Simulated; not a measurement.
# Ru: varying the input

Aim: change settings of a sound input for Ru at random, sound and unsound, see how each run ends, and step back from each failure until it runs.

Method: DFT PBE, scalar-relativistic, plane waves, PAW for the reference; the trials change it, as their inputs show.

8 further runs of the same task are left out: 1 for a known fault of the program, 3 that didn't finish, 4 set aside as unsound or not needed.

## 1. The system as given

Symmetry: P6_3/mmc, No. 194, hexagonal system. Conventional cell: a = 2.708 Å, b = 2.708 Å, c = 4.268 Å, α = 90.00°, β = 90.00°, γ = 120.00°. Ru (site symmetry -6m2) has 12 Ru at 2.65 to 2.71 Å as nearest neighbours.

Structure file:

```
CELL_PARAMETERS angstrom
2.70783 0.00000 0.00000
-1.35391 2.34505 0.00000
0.00000 0.00000 4.26810
ATOMIC_POSITIONS crystal
Ru 0.33333 0.66667 0.25000
Ru 0.66667 0.33333 0.75000
```

Source of the structure: the Materials Project (structure only). It is taken as it stands there.

## 2. The reference run

File input.yaml:

```yaml
crystal:
  lattice:
    - [2.7078263433, 0.0, 0.0]
    - [-1.3539131716, 2.3450464023, 0.0]
    - [0.0, 0.0, 4.26810178]
  atoms:
    - { symbol: Ru, position: [0.33333333, 0.66666667, 0.25] }
    - { symbol: Ru, position: [0.66666667, 0.33333333, 0.75] }
basis:
  ecutwfc: 420
kpoints:
  mp_grid: { grid: [6, 6, 4] }
hamiltonian:
  xc: pbe
scf:
  occupations: { method: gaussian, width: 0.1 }
output:
  forces: true
  stress: true
  eigenvalues: true
```

On the command line:

```
> dft run input.yaml --threads 1 --pin off --max-ram 1331MiB --backend cpu --events-out ev --progress --plain --runs-dir out
```

Log (excerpt; [...] marks lines left out):

```text
Warning: RAYON_NUM_THREADS=1 ignored (pool sized by the plan → 1); use --threads N
[...]
Pseudopotentials: kind: paw
Pseudopotential: Ru, paw, valence charge 16, recommended cutoff 420 eV (normal), Ru.paw
Functional definition: PBE
[...]
Crystal: 2 atoms, lattice volume = 27.102 Å³
Basis set: ecut = 420 eV, 537 PW (Γ), exchange–correlation on 40×40×60 points (8 copies of the dense FFT grid, shifted against one another)
Bands: 20, of which v1, the nominal top of the filled ones, is band 16 counted from 1 (15 counted from 0)
Symmetry: 24 space group operations
Space group: P63/mmc (ITA 194), of the structure as read, at distance tolerance 3.0e-5 Å
k-points: 21 of 144
[...]
SCF iter   1: F=—  HF=-11757.302379 eV  |F-HF|=—  |Δ(HF+E_count)|=         —  Δρ=7.08e-3  dr2=2.79e-3  ethr=1.77e-3  ⟨swp⟩=5.0  Hψ=1625  notcnv=0
[...]
SCF iter   6: F=-11757.305807 eV  HF=-11757.305807 eV  |F-HF|=5.20e-10  |Δ(HF+E_count)|=   1.27e-8  Δρ=2.38e-6  dr2=1.01e-9  ethr=1.52e-10  ⟨swp⟩=2.4  Hψ=1625  notcnv=0
[...]
SCF converged after 6 iterations
Free energy (F): -11757.305807 eV
[...]
E sigma→0 (E₀):  -11757.297879 eV
Entropy (-TS):   -0.015857 eV (-7.928 meV/atom)
Fermi energy:    23.818012 eV
[...]
--- Forces (eV/Å), atoms counted from 1 ---
  atom   1  Ru    -0.00000000     0.00000000    -0.00000000
  atom   2  Ru     0.00000000     0.00000000     0.00000000
[...]
--- Stress (GPa, compression-positive) ---
        7.380398       0.000000      -0.000000
        0.000000       7.380398       0.000000
       -0.000000       0.000000       3.088499
  P = ⅓ Tr σ = 5.9498 GPa (59.498 kbar)
--- Band table (eV; the first three rows and the last of 21) ---
  k-point 0: bands = ["-49.5613", "-49.3512", "-20.0663", "-19.1135", "-19.1135", "-18.9384", "-18.9384", "-18.9030", "15.5819", "17.3497", "20.9707", "20.9707", "21.1807", "21.6640", "21.6640", "22.1532", "22.1532", "24.7655", "24.7655", "24.9178"]
[...]
```

It took 1.5 s on 1 thread of an x86-64 CPU, shared host; peak memory 0.28 GiB.

Result: -5878.6489 eV/atom at zero smearing, pressure 5.95 GPa and no gap on the mesh.

## 3. Reference input and run again, on other settings

Edit input.yaml of step 2 so:

```diff
@@ -11,3 +11,3 @@
 kpoints:
-  mp_grid: { grid: [6, 6, 4] }
+  mp_grid: { grid: [9, 9, 6] }
 hamiltonian:
```

On the command line:

```
> dft run input.yaml --threads 1 --pin off --max-ram 1331MiB --backend cpu --events-out ev --progress --plain --runs-dir out
```

Log (excerpt; [...] marks lines left out):

```text
Warning: RAYON_NUM_THREADS=1 ignored (pool sized by the plan → 1); use --threads N
[...]
Pseudopotentials: kind: paw
Pseudopotential: Ru, paw, valence charge 16, recommended cutoff 420 eV (normal), Ru.paw
Functional definition: PBE
[...]
Crystal: 2 atoms, lattice volume = 27.102 Å³
Basis set: ecut = 420 eV, 537 PW (Γ), exchange–correlation on 40×40×60 points (8 copies of the dense FFT grid, shifted against one another)
Bands: 20, of which v1, the nominal top of the filled ones, is band 16 counted from 1 (15 counted from 0)
Symmetry: 24 space group operations
Space group: P63/mmc (ITA 194), of the structure as read, at distance tolerance 3.0e-5 Å
k-points: 48 of 486
[...]
SCF iter   1: F=—  HF=-11757.386646 eV  |F-HF|=—  |Δ(HF+E_count)|=         —  Δρ=7.06e-3  dr2=2.90e-3  ethr=1.77e-3  ⟨swp⟩=5.0  Hψ=3722  notcnv=0
[...]
SCF iter   6: F=-11757.390017 eV  HF=-11757.390017 eV  |F-HF|=5.20e-10  |Δ(HF+E_count)|=   4.29e-8  Δρ=2.15e-6  dr2=9.87e-10  ethr=3.13e-10  ⟨swp⟩=4.6  Hψ=3188  notcnv=0
[...]
SCF converged after 6 iterations
Free energy (F): -11757.390017 eV
[...]
E sigma→0 (E₀):  -11757.387853 eV
Entropy (-TS):   -0.004328 eV (-2.164 meV/atom)
Fermi energy:    23.626621 eV
[...]
--- Forces (eV/Å), atoms counted from 1 ---
  atom   1  Ru     0.00000000     0.00000000    -0.00000000
  atom   2  Ru    -0.00000000    -0.00000000     0.00000000
[...]
--- Stress (GPa, compression-positive) ---
        4.296025       0.000000      -0.000000
        0.000000       4.296025       0.000000
       -0.000000       0.000000       6.259865
  P = ⅓ Tr σ = 4.9506 GPa (49.506 kbar)
--- Band table (eV; the first three rows and the last of 48) ---
  k-point 0: bands = ["-49.5661", "-49.3562", "-20.0530", "-19.1267", "-19.1267", "-18.9518", "-18.9518", "-18.8893", "15.5819", "17.3533", "20.9595", "20.9595", "21.1878", "21.6520", "21.6520", "22.1559", "22.1559", "24.7672", "24.7672", "24.9225"]
[...]
```

Wall time 2.1 s (1 thread of an x86-64 CPU, shared host); peak memory 0.3 GiB.

Read-out: -5878.6939 eV/atom at zero smearing, pressure 4.95 GPa and no gap on the mesh.

These settings were drawn at random to show what each does; none of the numbers is a converged property of the crystal. Energies are extrapolated to zero smearing. Many trials also carry a cap on SCF cycles, which stays when other changes are undone.

## 4. Trial 1

File input.yaml:

```yaml
crystal:
  lattice:
    - [2.7078263433, 0.0, 0.0]
    - [-1.3539131716, 2.3450464023, 0.0]
    - [0.0, 0.0, 4.26810178]
  atoms:
    - { symbol: Ru, position: [0.3333333333, 0.6666666667, 0.25] }
    - { symbol: Ru, position: [0.6666666667, 0.3333333333, 0.75] }
basis:
  ecutwfc: 420
kpoints:
  mp_grid: { grid: [9, 9, 6] }
hamiltonian:
  xc: pbe
scf:
  occupations: { method: gaussian, width: 0.1 }
  max_iter: 60
output:
  forces: true
  stress: true
  eigenvalues: true
```

On the command line:

```
> dft run input.yaml --threads 1 --pin off --max-ram 1331MiB --backend cpu --events-out ev --progress --plain --runs-dir out
```

Log (excerpt; [...] marks lines left out):

```text
[...]
SCF converged after 6 iterations
Free energy (F): -11757.390017 eV
[...]
E sigma→0 (E₀):  -11757.387853 eV
Entropy (-TS):   -0.004328 eV (-2.164 meV/atom)
Fermi energy:    23.626621 eV
[...]
--- Forces (eV/Å), atoms counted from 1 ---
  atom   1  Ru     0.00000000     0.00000000    -0.00000000
  atom   2  Ru    -0.00000000    -0.00000000     0.00000000
[...]
--- Stress (GPa, compression-positive) ---
        4.296025       0.000000      -0.000000
        0.000000       4.296025       0.000000
       -0.000000       0.000000       6.259865
  P = ⅓ Tr σ = 4.9506 GPa (49.506 kbar)
--- Band table (eV; the first three rows and the last of 48) ---
  k-point 0: bands = ["-49.5661", "-49.3562", "-20.0530", "-19.1267", "-19.1267", "-18.9518", "-18.9518", "-18.8893", "15.5819", "17.3533", "20.9595", "20.9595", "21.1878", "21.6520", "21.6520", "22.1559", "22.1559", "24.7672", "24.7672", "24.9225"]
[...]
```

Run time: 2.3 s. Hardware: 1 thread of an x86-64 CPU, shared host; peak memory 0.31 GiB.

The run converges in 6 SCF iterations on 48 irreducible k-points: the reference's energy to 0.01 meV per atom, pressure 4.95 GPa, no gap on the mesh.

## 5. Trial 2

File input.yaml:

```yaml
crystal:
  lattice:
    - [2.7078263433, 0.0, 0.0]
    - [-1.3539131716, 2.3450464023, 0.0]
    - [0.0, 0.0, 4.26810178]
  atoms:
    - { symbol: Ru, position: [0.3333333333, 0.6666666667, 0.25], spin: 3.0 }
    - { symbol: Ru, position: [0.6666666667, 0.3333333333, 0.75], spin: 3.0 }
  symmetry: { tolerance: 0.01 }
basis:
  ecutwfc: 420
kpoints:
  mp_grid: { grid: [3, 3, 1] }
hamiltonian:
  xc: pbe
scf:
  occupations: { method: gaussian, width: 0.1 }
  lower_state_search: "off"
  max_iter: 2
  convergence: { accept_max_iter: true }
output:
  forces: true
  stress: true
  eigenvalues: true
  populations: true
  optics: { e_range: [0, 10], sigma: 0.2 }
magnetization:
  spin_polarized: true
  magnetic_field: 10
```

On the command line:

```
> dft run input.yaml --threads 1 --pin off --max-ram 1331MiB --backend cpu --events-out ev --progress --plain --runs-dir out
```

Log:

```text
Warning: scf.convergence.dr2_threshold = 1e-7 eV is looser than 1e-11 eV, the default for `output.optics` on PAW and all-electron files, and scf.convergence.accept_max_iter lets an SCF close with it unmet: empty levels that such a close leaves unsettled move lines of the spectra; remove scf.convergence.accept_max_iter, and set scf.convergence.dr2_threshold to the tightest value that every SCF of the run reaches
Warning: output.stress: scf.convergence.accept_max_iter lets an SCF close with its threshold on dr2 unmet. What such a close leaves in the stress no threshold then bounds, and a free energy that looks settled does not show it. To mend it, remove scf.convergence.accept_max_iter
settings of this run that can trade accuracy for cost: scf.convergence.accept_max_iter: true. Do not mix this run's numbers with those of runs without the same settings; the input reference describes each key
Warning: RAYON_NUM_THREADS=1 ignored (pool sized by the plan → 1); use --threads N
Engine: dft, x86_64-unknown-linux-gnu
Pseudopotentials: kind: paw
Pseudopotential: Ru, paw, valence charge 16, recommended cutoff 420 eV (normal), Ru.paw
Functional definition: PBE
  parameter kappa = 0.804
  parameter beta = 0.06672455060314922
  exchange = pbe_x(kappa = kappa, mu = beta*pi^2/3)
  correlation = pbe_c(beta = beta)
Crystal: 2 atoms, lattice volume = 27.102 Å³
Basis set: ecut = 420 eV, 537 PW (Γ), exchange–correlation on 40×40×60 points (8 copies of the dense FFT grid, shifted against one another)
Bands: 23, of which v1, the nominal top of the filled ones, is band 16 counted from 1 (15 counted from 0)
Symmetry: 24 space group operations
Space group: P63/mmc (ITA 194), of the structure as read, at distance tolerance 3.0e-2 Å
Magnetic group: BNS 194.263 (UNI 1493), of the structure as read, at distance tolerance 3.0e-2 Å
k-points: 3 of 9
Non-local potential: Ru, projectors of the file, l = 0: 3, l = 1: 2, l = 2: 2, l = 3: 1
PAW form: soft (Blöchl's): semilocal exchange-correlation on the pseudo side does not see the compensation charge
PAW one-centre angular grid: Ru, 590 points (default); XC on 64 Gauss nodes
Initial density: superposition of atomic densities (chi_scale 0.1, normalization cell)
Starting moments: Σ|m| = 6 μB on 2 of 2 sites
Magnetic field: 10 T along the axis of the moments, on the spin alone (0.5788 meV per μB along it)
Initial wavefunctions: pseudopotential atomic-orbital guess
Functional: x = pbe(κ = 0.804, μ = 0.2195149727645171), c = pbe(β = 0.06672455060314922)
SCF iter   1: F=—  HF=-11756.199724 eV  |F-HF|=—  |Δ(HF+E_count)|=         —  Δρ=1.54e-1 (↑1.54e-1 ↓8.54e-2)  dr2=3.21e0  dr2_m=3.10e0  M=1.778 μB ∫|m|=1.778 μB  β_m=0.30  ethr=3.10e-3  ⟨swp⟩=4.0  Hψ=1316  notcnv=0
preconditioner: auto → none  [insulator: Δε(μ)=0.453 eV  Ē_g=10.686 eV  σ=0.100 eV  W_gap=0.50  n_scr=8 (ndim 8)  ℏωp=28.5 eV  f_vac=0.000  D(μ)=7.66/eV (n_scr^D=158)  ε∞_Penn≈8.1]
SCF iter   2: F=-11756.560047 eV  HF=-11755.445185 eV  |F-HF|=1.11e0  |Δ(HF+E_count)|=   7.55e-1  Δρ=1.15e-1 (↑1.15e-1 ↓9.38e-2)  dr2=3.31e-1  dr2_m=2.65e0  M=1.989 μB ∫|m|=2.002 μB  ethr=3.10e-3  ⟨swp⟩=4.2  Hψ=1016  notcnv=0
SCF 1 stopped at its iteration budget after 2 iterations (unconverged): F = -11756.560047 eV  dr2 = 3.31e-1
Optics k sum: 0 of 3 k-points
[...]
```

It took 45 s on 1 thread of an x86-64 CPU, shared host.

It was stopped at the time limit.

The trial was not followed further.

## 6. Trial 3

File input.yaml:

```yaml
crystal:
  lattice:
    - [2.7078263433, 0.0, 0.0]
    - [-1.3539131716, 2.3450464023, 0.0]
    - [0.0, 0.0, 4.26810178]
  atoms:
    - { symbol: Ru, position: [0.3333333333, 0.6666666667, 0.25] }
    - { symbol: Ru, position: [0.6666666667, 0.3333333333, 0.75] }
basis:
  ecutwfc: 420
kpoints:
  mp_grid: { grid: [9, 9, 6] }
hamiltonian:
  xc: pbe
scf:
  occupations: { method: gaussian, width: 0.1 }
  n_extra_bands: 0
  max_iter: 56
output:
  forces: true
  stress: true
  eigenvalues: true
  optics: { e_range: [0, 10], sigma: 0.2 }
```

On the command line:

```
> dft run input.yaml --threads 1 --pin off --max-ram 1331MiB --backend cpu --events-out ev --progress --plain --runs-dir out
```

Log:

```text
Error: inconsistent input (scf.n_extra_bands, scf.occupations.method): n_bands = 16 leaves no empty band above the 16 bands per channel that the deck's 32 electrons occupy, and the occupations search for the Fermi level (a smearing at a finite width, or tetrahedra): a level found among occupied bands alone can fill a metal as an insulator; raise scf.n_extra_bands until at least 17 bands are solved (omitted, it auto-derives to 20) (see scf.n_extra_bands in the input reference)
```

Run time: 0.12 s. Hardware: 1 thread, shared host; peak memory 0.08 GiB.

The program refuses the input.

## 7. Trial 3, with the band count set back

Edit input.yaml of step 6 so:

```diff
@@ -16,3 +16,2 @@
   occupations: { method: gaussian, width: 0.1 }
-  n_extra_bands: 0
   max_iter: 56
```

On the command line:

```
> dft run input.yaml --threads 1 --pin off --max-ram 1331MiB --backend cpu --events-out ev --progress --plain --runs-dir out
```

Log:

```text
Warning: RAYON_NUM_THREADS=1 ignored (pool sized by the plan → 1); use --threads N
Engine: dft, x86_64-unknown-linux-gnu
Pseudopotentials: kind: paw
Pseudopotential: Ru, paw, valence charge 16, recommended cutoff 420 eV (normal), Ru.paw
Functional definition: PBE
  parameter kappa = 0.804
  parameter beta = 0.06672455060314922
  exchange = pbe_x(kappa = kappa, mu = beta*pi^2/3)
  correlation = pbe_c(beta = beta)
Crystal: 2 atoms, lattice volume = 27.102 Å³
Basis set: ecut = 420 eV, 537 PW (Γ), exchange–correlation on 40×40×60 points (8 copies of the dense FFT grid, shifted against one another)
Bands: 20, of which v1, the nominal top of the filled ones, is band 16 counted from 1 (15 counted from 0)
Symmetry: 24 space group operations
Space group: P63/mmc (ITA 194), of the structure as read, at distance tolerance 3.0e-5 Å
k-points: 48 of 486
Non-local potential: Ru, projectors of the file, l = 0: 3, l = 1: 2, l = 2: 2, l = 3: 1
PAW form: soft (Blöchl's): semilocal exchange-correlation on the pseudo side does not see the compensation charge
PAW one-centre angular grid: Ru, 590 points (default); XC on 64 Gauss nodes
Initial density: superposition of atomic densities (neutral atoms: chi_scale 0, normalization atom), corrected by the library's trained network
Initial wavefunctions: pseudopotential atomic-orbital guess
Functional: x = pbe(κ = 0.804, μ = 0.2195149727645171), c = pbe(β = 0.06672455060314922)
SCF iter   1: F=—  HF=-11757.386646 eV  |F-HF|=—  |Δ(HF+E_count)|=         —  Δρ=7.06e-3  dr2=2.90e-3  ethr=1.77e-3  ⟨swp⟩=5.0  Hψ=3722  notcnv=0
preconditioner: auto → none  [metal: Δε(μ)=0.085 eV  Ē_g=5.853 eV  σ=0.100 eV  W_gap=0.44  n_scr=8 (ndim 8)  ℏωp=28.5 eV  f_vac=0.000  D(μ)=0.86/eV (n_scr^D=2)  sad-step TF]
SCF iter   2: F=—  HF=-11757.389018 eV  |F-HF|=—  |Δ(HF+E_count)|=   2.37e-3  Δρ=4.05e-3  dr2=9.77e-4  ethr=9.07e-6  ⟨swp⟩=2.0  Hψ=2094  notcnv=0
SCF iter   3: F=—  HF=-11757.390049 eV  |F-HF|=—  |Δ(HF+E_count)|=   1.03e-3  Δρ=2.42e-4  dr2=3.94e-6  ethr=3.05e-6  ⟨swp⟩=2.2  Hψ=1293  notcnv=0
SCF iter   4: F=—  HF=-11757.390018 eV  |F-HF|=—  |Δ(HF+E_count)|=   3.06e-5  Δρ=7.10e-5  dr2=3.39e-7  ethr=1.23e-8  ⟨swp⟩=2.0  Hψ=1724  notcnv=0
SCF iter   5: F=—  HF=-11757.390017 eV  |F-HF|=—  |Δ(HF+E_count)|=   1.59e-6  Δρ=2.43e-5  dr2=1.24e-7  ethr=1.06e-9  ⟨swp⟩=2.0  Hψ=1724  notcnv=0
SCF iter   6: F=—  HF=-11757.390017 eV  |F-HF|=—  |Δ(HF+E_count)|=   4.28e-8  Δρ=2.15e-6  dr2=9.89e-10  ethr=3.88e-10  ⟨swp⟩=2.0  Hψ=1550  notcnv=0
SCF iter   7: F=-11757.390017 eV  HF=-11757.390017 eV  |F-HF|=3.64e-12  |Δ(HF+E_count)|=  2.51e-10  Δρ=2.18e-7  dr2=8.31e-12  ethr=1.00e-12  ⟨swp⟩=4.6  Hψ=5299  notcnv=0
SCF 1 converged in 7 iterations: F = -11757.390017 eV  dr2 = 8.31e-12
Optics k sum: 0 of 48 k-points
[...]
```

Wall time 55 s (1 thread of an x86-64 CPU, shared host).

It was stopped at the time limit.

The trial was not followed further.

## 8. Trial 4

File input.yaml:

```yaml
crystal:
  lattice:
    - [2.7078263433, 0.0, 0.0]
    - [-1.3539131716, 2.3450464023, 0.0]
    - [0.0, 0.0, 4.26810178]
  atoms:
    - { symbol: Ru, position: [0.3333333333, 0.6666666667, 0.25] }
    - { symbol: Ru, position: [0.6666666667, 0.3333333333, 0.75] }
basis:
  ecutrho_ratio: 6
  xc_grid: 2
kpoints:
  mp_grid: { grid: [3, 3, 1] }
hamiltonian:
  xc: lda
  dispersion: d3bjatm
scf:
  occupations: { method: tetrahedron_uncorrected }
  mixing: { algorithm: msr1, preconditioner: local_kerker }
  max_iter: 30
  convergence: { dr2_threshold: "1e-4 eV" }
output:
  forces: true
  stress: true
  eigenvalues: true
relax:
  adjacent_minimum: "off"
  f_tol: 0.08
  max_steps: 10
```

On the command line:

```
> dft run input.yaml --threads 1 --pin off --max-ram 1331MiB --backend cpu --events-out ev --progress --plain --runs-dir out
```

Log (excerpt; [...] marks lines left out):

```text
Warning: relax: with tetrahedron occupations the Hellmann–Feynman forces and the energy need not agree along the walk (scf.occupations.method in the input reference, under Limitations); prefer a smearing scheme for the relaxation and re-run the relaxed geometry with tetrahedron [...]
Warning: the engine holds no damping parameters fitted to this dispersion correction and functional, so the run takes those fitted to pbe (hamiltonian.dispersion, under Limitations)
Warning: scf.convergence.dr2_threshold = 1e-4 eV is looser than this run's default, which is 1e-7 eV or tighter. The error in the forces grows as the threshold's square root, so leave the key out unless less accurate forces are enough
Warning: output.stress: scf.convergence.dr2_threshold = 1e-4 eV is looser than the 2e-10 eV advised for a printed stress (1e-10 eV for each atom of the cell: 2). What an SCF threshold leaves in a stress goes as its square root, and in the free energy as the threshold itself, and one [...]
Warning: RAYON_NUM_THREADS=1 ignored (pool sized by the plan → 1); use --threads N
[...]
band count auto-derived: 22 (N_el = 32.0; filled up to band 16; 20 by the electrons, moments and atoms)
[...]
Pseudopotentials: kind: paw
Pseudopotential: Ru, paw, valence charge 16, recommended cutoff 420 eV (normal), Ru.paw
Functional definition: SPW92
[...]
Symmetry: 24 space group operations
Space group: P63/mmc (ITA 194), of the structure as read, at distance tolerance 3.0e-5 Å
k-points: 3 of 9
[...]
SCF iter   1: F=—  HF=-11517.014800 eV  |F-HF|=—  |Δ(HF+E_count)|=         —  Δρ=2.65e-2  dr2=5.96e-2  ethr=1.77e-3  ⟨swp⟩=5.7  Hψ=276  notcnv=0
[...]
SCF iter   6: F=-11516.989124 eV  HF=-11516.989124 eV  |F-HF|=7.66e-10  |Δ(HF+E_count)|=   4.56e-7  Δρ=1.38e-5  dr2=7.91e-9  ethr=6.55e-10  ⟨swp⟩=1.0  Hψ=201  notcnv=0
[...]
relax step   1: F+E_penalty+E_count = -11516.98912367 eV  Δ(F+E_penalty+E_count) = +0.000e0 eV  max|allowed force component| = 1.018e-16 eV/Å  Δτ_max = 0.0000 Å  (6 SCF iters, accepted)
SCF converged after 6 iterations
Free energy (F): -11516.989124 eV
[...]
E sigma→0 (E₀):  -11516.989124 eV
Entropy (-TS):   -0.069167 eV (-34.584 meV/atom)
Fermi energy:    23.842546 eV
[...]
--- Forces (eV/Å), atoms counted from 1 ---
  atom   1  Ru     0.00000000     0.00000000     0.00000000
  atom   2  Ru    -0.00000000    -0.00000000    -0.00000000
[...]
--- Stress (GPa, compression-positive) ---
       10.895853       0.000000      -0.000000
        0.000000      10.895853       0.000000
       -0.000000       0.000000     -41.766517
  P = ⅓ Tr σ = -6.6583 GPa (-66.583 kbar)
--- Band table (eV) ---
[... band rows left out ...]
[...]
--- Relaxed structure (1 steps of the walk, 1 accepted, 0 SCFs on fresh bases) ---
  F+E_penalty+E_count = -11516.98912367 eV   max|allowed force component| = 1.018e-16 eV/Å
  atoms:
    - { symbol: Ru, position: [0.3333333333333333, 0.6666666666666667, 0.25] }
    - { symbol: Ru, position: [0.6666666666666666, 0.33333333333333337, 0.75] }
```

Run time: 1.4 s. Hardware: 1 thread of an x86-64 CPU, shared host; peak memory 0.28 GiB.

The relaxation ends after 1 steps and 6 SCF iterations, 0.00 meV per atom under its start, at 13.55 Å³/atom: pressure -6.66 GPa, no gap on the mesh. It warns that the dispersion damping parameters are borrowed; that the SCF threshold is loose for the forces; that forces under tetrahedra are unreliable; that the typed SCF threshold is loose for the stress.

[end of part 1 of 2]
